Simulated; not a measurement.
**C₁₄H₃₀O₄: single points with varied inputs**

How do the results and run time of C₁₄H₃₀O₄ respond when the settings are drawn wide?

Computed with an electronic-structure code, Gaussian basis. Level: the settings change from run to run.

## 1. The molecule

The structure was relaxed beforehand with PBE-D4/def2-SVP.

SMILES `CCC(CC(CC(CC(C)OC)OC)OC)OC`, 48 atoms, charge 0, spin multiplicity 1.

Atoms are counted from 1 here; the program's logs count them from 0.

Bond lengths: C1–C2 1.528 Å, C1–H19 1.108 Å, C1–H20 1.108 Å, C1–H21 1.111 Å, C2–C3 1.534 Å, C2–H22 1.112 Å, C2–H23 1.112 Å, C3–C4 1.533 Å, C3–O17 1.435 Å, C3–H24 1.118 Å, C4–C5 1.536 Å, C4–H25 1.111 Å, C4–H26 1.111 Å, C5–C6 1.534 Å, C5–O15 1.428 Å, C5–H27 1.115 Å, C6–C7 1.527 Å, C6–H28 1.111 Å and more. Angles: C2–C1–H19 111.5°, C2–C1–H20 110.5°, C2–C1–H21 111.6°, H19–C1–H20 107.7°, H19–C1–H21 107.5°, H20–C1–H21 107.8°, C1–C2–C3 114.0°, C1–C2–H22 109.8°, C1–C2–H23 110.5°, C3–C2–H22 107.8°, C3–C2–H23 108.2°, H22–C2–H23 106.2°, C2–C3–C4 111.9°, C2–C3–O17 109.7°, C2–C3–H24 108.1°, C4–C3–O17 108.9°, C4–C3–H24 109.2°, O17–C3–H24 108.9° and more.

## 2. LC-wPBE/cc-pVDZ

Set apart from the defaults: density fitting with def2-universal-jkfit.

in.yaml reads:

```yaml
crystal:
  periodic: [false, false, false]
  atoms:
    - {symbol: C, position_ang: [4.235792, 1.907562, 0.868546]}
    - {symbol: C, position_ang: [3.827351, 0.439081, 0.971651]}
    - {symbol: C, position_ang: [2.446362, 0.133043, 0.377475]}
    - {symbol: C, position_ang: [2.081895, -1.349799, 0.509909]}
    - {symbol: C, position_ang: [0.746838, -1.752851, -0.132892]}
    - {symbol: C, position_ang: [-0.481584, -1.142321, 0.553535]}
    - {symbol: C, position_ang: [-1.628713, -0.841038, -0.408341]}
    - {symbol: C, position_ang: [-2.857033, -0.229839, 0.285527]}
    - {symbol: C, position_ang: [-2.590357, 1.075511, 1.038813]}
    - {symbol: C, position_ang: [-3.884245, 1.703718, 1.561365]}
    - {symbol: O, position_ang: [-1.892404, 1.943717, 0.140730]}
    - {symbol: C, position_ang: [-1.282432, 3.055865, 0.750393]}
    - {symbol: O, position_ang: [-1.969196, -2.055947, -1.075154]}
    - {symbol: C, position_ang: [-2.635044, -1.884135, -2.301666]}
    - {symbol: O, position_ang: [0.619321, -3.174944, -0.089520]}
    - {symbol: C, position_ang: [0.927258, -3.818809, -1.299026]}
    - {symbol: O, position_ang: [2.425659, 0.494600, -1.010764]}
    - {symbol: C, position_ang: [1.571415, 1.567721, -1.339307]}
    - {symbol: H, position_ang: [5.242447, 2.080408, 1.298980]}
    - {symbol: H, position_ang: [4.263028, 2.229974, -0.191493]}
    - {symbol: H, position_ang: [3.524427, 2.569107, 1.406907]}
    - {symbol: H, position_ang: [4.572444, -0.197149, 0.445999]}
    - {symbol: H, position_ang: [3.830373, 0.108549, 2.033162]}
    - {symbol: H, position_ang: [1.688854, 0.748029, 0.922657]}
    - {symbol: H, position_ang: [2.884492, -1.949500, 0.028779]}
    - {symbol: H, position_ang: [2.070275, -1.635951, 1.583658]}
    - {symbol: H, position_ang: [0.772879, -1.409524, -1.192918]}
    - {symbol: H, position_ang: [-0.818394, -1.852420, 1.338651]}
    - {symbol: H, position_ang: [-0.205148, -0.196793, 1.061822]}
    - {symbol: H, position_ang: [-1.261692, -0.104101, -1.164544]}
    - {symbol: H, position_ang: [-3.643287, -0.035628, -0.475249]}
    - {symbol: H, position_ang: [-3.273022, -0.976342, 0.994743]}
    - {symbol: H, position_ang: [-1.922917, 0.862704, 1.912919]}
    - {symbol: H, position_ang: [-4.554922, 1.960152, 0.715968]}
    - {symbol: H, position_ang: [-3.693648, 2.625526, 2.146052]}
    - {symbol: H, position_ang: [-4.417187, 0.994620, 2.225883]}
    - {symbol: H, position_ang: [-0.690367, 3.578286, -0.026763]}
    - {symbol: H, position_ang: [-2.016039, 3.782683, 1.172659]}
    - {symbol: H, position_ang: [-0.589475, 2.753020, 1.574751]}
    - {symbol: H, position_ang: [-2.761795, -2.887947, -2.753687]}
    - {symbol: H, position_ang: [-3.648252, -1.425617, -2.195983]}
    - {symbol: H, position_ang: [-2.050175, -1.247162, -3.010763]}
    - {symbol: H, position_ang: [0.812804, -4.909314, -1.134540]}
    - {symbol: H, position_ang: [1.976272, -3.630662, -1.641001]}
    - {symbol: H, position_ang: [0.234602, -3.512972, -2.120584]}
    - {symbol: H, position_ang: [0.508697, 1.376976, -1.056717]}
    - {symbol: H, position_ang: [1.619686, 1.701820, -2.438758]}
    - {symbol: H, position_ang: [1.884146, 2.528084, -0.861883]}
basis:
  gaussian: {orbitals: cc-pVDZ, fitting: {mean_field: def2-universal-jkfit}}
hamiltonian: {xc: {name: LC-wPBE}}
scf: {omitted_lower_state_checks: [starts]}
output: {forces: true}
```

Run with:

```console
dft run in.yaml --threads 2 --pin off --events-out ev --progress --plain --max-ram 22528MiB --backend cuda --devices 0, --max-vram 18GiB
```

What it wrote (excerpt; [...] marks lines left out):

```text
Functional definition: LC-wPBE
  name "LC-wPBE"
  cite "Vydrov & Scuseria, J. Chem. Phys. 125, 234109 (2006) doi:10.1063/1.2409292"
  cite "Heyd & Scuseria, J. Chem. Phys. 120, 7274 (2004) doi:10.1063/1.1668634"
  cite "Ernzerhof & Perdew, J. Chem. Phys. 109, 3313 (1998) doi:10.1063/1.476928"
  cite "Perdew, Burke & Ernzerhof, Phys. Rev. Lett. 77, 3865 (1996) doi:10.1103/PhysRevLett.77.3865"
  parent pbe
[...]
1898 factors; integrals over basis functions are off by at most 2.4e-1 eV
1898 factors; integrals over basis functions are off by at most 1.2e-6 eV
[...]
mean field -23182.06586705 eV, -851.9252072455 hartree, gradient 4.2e-5 eV, S^2 0.000000; 0 other end points of the search recorded, 0 dependent functions left out
[...]
reference -23182.06586706 eV, -851.9252072460 hartree; 73, 73 occupied and 329, 329 virtual orbitals, 1898 factors
Total energy: -23182.06586706 eV, -851.9252072460 hartree
Atom 0 at     4.235792     1.907562     0.868546 Å, force    -0.017883     0.094115    -0.041079 eV/Å
Atom 1 at     3.827351     0.439081     0.971651 Å, force     0.034909    -0.195413    -0.005127 eV/Å
Atom 2 at     2.446362     0.133043     0.377475 Å, force    -0.154783     0.180135    -0.033029 eV/Å
Atom 3 at     2.081895    -1.349799     0.509909 Å, force     0.077238    -0.115127     0.041198 eV/Å
Atom 4 at     0.746838    -1.752851    -0.132892 Å, force     0.006133     0.019594    -0.208985 eV/Å
[...]
Atom 32 at    -1.922917     0.862704     1.912919 Å, force    -0.222845     0.095965    -0.310028 eV/Å
Atom 33 at    -4.554922     1.960152     0.715968 Å, force     0.211058    -0.073413     0.244157 eV/Å
Atom 34 at    -3.693648     2.625526     2.146052 Å, force    -0.034283    -0.291760    -0.184590 eV/Å
Atom 35 at    -4.417187     0.994620     2.225883 Å, force     0.175510     0.186220    -0.206296 eV/Å
Atom 36 at    -0.690367     3.578286    -0.026763 Å, force    -0.212299    -0.186967     0.230699 eV/Å
Atom 37 at    -2.016039     3.782683     1.172659 Å, force     0.213416    -0.284340    -0.178557 eV/Å
Atom 38 at    -0.589475     2.753020     1.574751 Å, force    -0.254485     0.058960    -0.294874 eV/Å
Atom 39 at    -2.761795    -2.887947    -2.753687 Å, force     0.060049     0.314031     0.173884 eV/Å
Atom 40 at    -3.648252    -1.425617    -2.195983 Å, force     0.372381    -0.177712     0.021055 eV/Å
Atom 41 at    -2.050175    -1.247162    -3.010763 Å, force    -0.164759    -0.229446     0.281406 eV/Å
Atom 42 at     0.812804    -4.909314    -1.134540 Å, force     0.028562     0.366225    -0.017227 eV/Å
Atom 43 at     1.976272    -3.630662    -1.641001 Å, force    -0.382653    -0.035304     0.186199 eV/Å
Atom 44 at     0.234602    -3.512972    -2.120584 Å, force     0.231394    -0.083161     0.356842 eV/Å
Atom 45 at     0.508697     1.376976    -1.056717 Å, force     0.390597     0.016404    -0.070346 eV/Å
Atom 46 at     1.619686     1.701820    -2.438758 Å, force     0.010304    -0.071931     0.349665 eV/Å
Atom 47 at     1.884146     2.528084    -0.861883 Å, force    -0.052186    -0.365219    -0.142117 eV/Å
Dipole moment:    -0.208581     0.532715     0.125088 e Å
Checks for a lower state left out: starts
```

It took 6.5 s on 1 × H100 (card shared with other runs) with 2 threads of AMD EPYC 7R13, shared host; peak host memory 0.97 GiB.

Largest force 0.433 eV/Å, dipole 2.81 D.

## 3. PBEsol/6-31G

Options: high accuracy.

in.yaml, as its differences from that of step 2:

```diff
@@ -52,5 +52,5 @@
 basis:
-  gaussian: {orbitals: cc-pVDZ, fitting: {mean_field: def2-universal-jkfit}}
-hamiltonian: {xc: {name: LC-wPBE}}
+  gaussian: {orbitals: 6-31G}
+hamiltonian: {xc: {name: PBEsol}}
+accuracy: high
 scf: {omitted_lower_state_checks: [starts]}
-output: {forces: true}
```

Same command.

What it wrote:

```text
Functional definition: PBEsol
  name "PBEsol"
  cite "Perdew et al., Phys. Rev. Lett. 100, 136406 (2008) doi:10.1103/PhysRevLett.100.136406"
  cite "Perdew, Burke & Ernzerhof, Phys. Rev. Lett. 77, 3865 (1996) doi:10.1103/PhysRevLett.77.3865"
  parent pbesol
  exchange = pbesol_x
  correlation = pbesol_c
these checks for a lower state are left out or cut short: starts
6288 factors; integrals over basis functions are off by at most 7.3e-8 eV
mean field evaluation 1: about -23037.5622 eV, gradient 1.1e2 eV
mean field evaluation 2: about -23003.0269 eV, gradient 1.6e2 eV
mean field evaluation 4: about -23065.6924 eV, gradient 9.3e0 eV
mean field evaluation 8: about -23065.7517 eV, gradient 8.8e-1 eV
mean field evaluation 16: about -23065.7536 eV, gradient 2.6e-4 eV
mean field -23065.75355214 eV, -847.6508085117 hartree, gradient 2.3e-8 eV, S^2 0.000000; 0 other end points of the search recorded, 0 dependent functions left out
reference -23065.75355722 eV, -847.6508086985 hartree; 73, 73 occupied and 149, 149 virtual orbitals, 6288 factors
Total energy: -23065.75355722 eV, -847.6508086985 hartree
Checks for a lower state left out: starts
```

Wall time 11 s (1 × H100 (card shared with other runs) with 2 threads of AMD EPYC 7R13, shared host); peak host memory 1.5 GiB.

[end of part 1 of 2]
